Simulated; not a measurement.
The system is LiRh.

```
Rh Li
1.0
     2.65230    0.00000    0.00000
    -1.32615    2.29696    0.00000
     0.00000    0.00000    4.32660
Rh Li
1 1
Direct
  0.66667 0.33333 0.00000
  0.00000 0.00000 0.50000
```

The cell comes from a database or a generator and needn't be the stable form of this composition.

```yaml
Program: an electronic-structure code
Task: relaxation of cell and atoms
Functional: PBE
Dispersion: D3(BJ)
Potentials_or_basis: all-electron LAPW, scalar-relativistic
Basis_error_allowed: 0.001 eV/atom
k_mesh: 11 × 11 × 6
Occupations: fermi-dirac, width 0.05 eV
Spin: no spin polarisation
```

At the start: volume 13.18 Å³/atom.

How do energy, volume and symmetry change on relaxing?

Over 5 steps the energy falls by 5.5 meV/atom and the volume is 12.73 Å³/atom (-3.4 %); space group P-6m2 (No. 187, to 0.05 Å).

Step by step:
```csv
step,energy change (eV),largest force (eV/Å),volume (Å³)
1,0.0000,0.0000,26.36
2,-0.0101,0.0000,25.29
3,-0.0109,0.0000,25.47
4,-0.0109,0.0000,25.46
5,-0.0109,0.0000,25.46
```

Final structure:
```yaml
crystal:
  lattice:
    - [2.63392, 0.00000, 0.00000]
    - [-1.31696, 2.28104, 0.00000]
    - [0.00000, 0.00000, 4.23737]
  atoms:
    - { symbol: Rh, position: [0.66667, 0.33333, 0.00000] }
    - { symbol: Li, position: [0.00000, 0.00000, 0.50000] }
```

Time and hardware: the PBE+D3(BJ) cell relaxation behind this (2 atoms in its input) took 93 s (wall time) on one thread of Intel Xeon at 2.5 GHz (Skylake/Cascade Lake), with a peak memory of 0.37 GiB. Launch command: `dft run input.yaml --threads 1 --pin off --max-ram 3072MiB --backend cpu --events-out ev --progress --plain --runs-dir out`. The host was shared, so the time is rough. The program was a development build.
